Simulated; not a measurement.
Program: an electronic-structure code.

input.yaml

```yaml
crystal:
  lattice:
    - [5.6991, 0.0, 0.0]
    - [-2.84955, 4.935565, 0.0]
    - [0.0, 0.0, 16.197315]
  atoms:
    - { symbol: W, position: [0.0, 0.0, 0.0617386] }
    - { symbol: C, position: [0.33267427, 0.16473405, 0.142284] }
    - { symbol: W, position: [-0.00129044, 0.00099947, 0.23809526] }
    - { symbol: C, position: [0.33512597, 0.16533923, 0.31096873] }
    - { symbol: W, position: [0.0, 0.5, 0.0617386] }
    - { symbol: C, position: [0.33354721, 0.66573473, 0.14293106] }
    - { symbol: W, position: [0.00118277, 0.50303481, 0.23749652] }
    - { symbol: C, position: [0.33222221, 0.66579721, 0.30788546] }
    - { symbol: W, position: [0.5, 0.0, 0.0617386] }
    - { symbol: C, position: [0.83350757, 0.16725379, 0.14408073] }
    - { symbol: W, position: [0.49688594, -0.00146093, 0.2376449] }
    - { symbol: C, position: [0.83160251, 0.16955486, 0.31485085] }
    - { symbol: W, position: [0.5, 0.5, 0.0617386] }
    - { symbol: C, position: [0.83449445, 0.66675206, 0.14329381] }
    - { symbol: W, position: [0.50020758, 0.49935822, 0.23921893] }
    - { symbol: C, position: [0.83552284, 0.66525395, 0.31083246] }
    - { symbol: Si, position: [0.03696771, -0.04220713, 0.4019969] }
    - { symbol: H, position: [-0.19600424, 0.19549512, 0.38058735] }
    - { symbol: H, position: [0.18061665, -0.18947277, 0.43052897] }
    - { symbol: H, position: [0.16802972, 0.23602244, 0.44271549] }
    - { symbol: H, position: [-0.2403085, -0.16892683, 0.44317668] }
basis:
  ecutwfc: 420.0
kpoints:
  mp_grid: { grid: [2, 2, 1] }
hamiltonian:
  xc: pbesol
  pseudopotentials: { kind: paw, paw: { folder: soft_1 } }
scf:
  occupations: { method: fermi_dirac, width: 0.05 }
  lower_state_search: "off"
  max_iter: 93
md:
  timestep: 0.5
  n_steps: 25
  ensemble: berendsen
  temperature: 2400.0
  initial_velocities: maxwell_boltzmann
  seed: 748560
  friction: 0.01
  constraints: [{ sites: [0, 4, 8, 12] }]
```

Run as:

```bash
$ dft run input.yaml --threads 1 --pin off --max-ram 3072MiB --backend cpu --events-out ev --progress --plain --runs-dir out
```

Question: What happens when this is run?

Answer: The input was rejected before any iteration.

```
Error: YAML parse error: error: line 42 column 13: unknown variant `berendsen`, expected one of nve, nve_milne, nvt_langevin, nvt_nose_hoover, npt_langevin
  --> <input>:42:13
   |
40 |   timestep: 0.5
41 |   n_steps: 25
42 |   ensemble: berendsen
   |             ^ unknown variant `berendsen`, expected one of nve, nve_milne, nvt_langevin, nvt_nose_hoover, npt_langevin
43 |   temperature: 2400.0
44 |   initial_velocities: maxwell_boltzmann
```

Time and hardware: the PBEsol dynamics run behind this (21 atoms in its input) lasted 0.02 s of wall time on one thread of Intel Xeon Platinum 8488C (Sapphire Rapids). The host was shared with other jobs. The program was a development build.
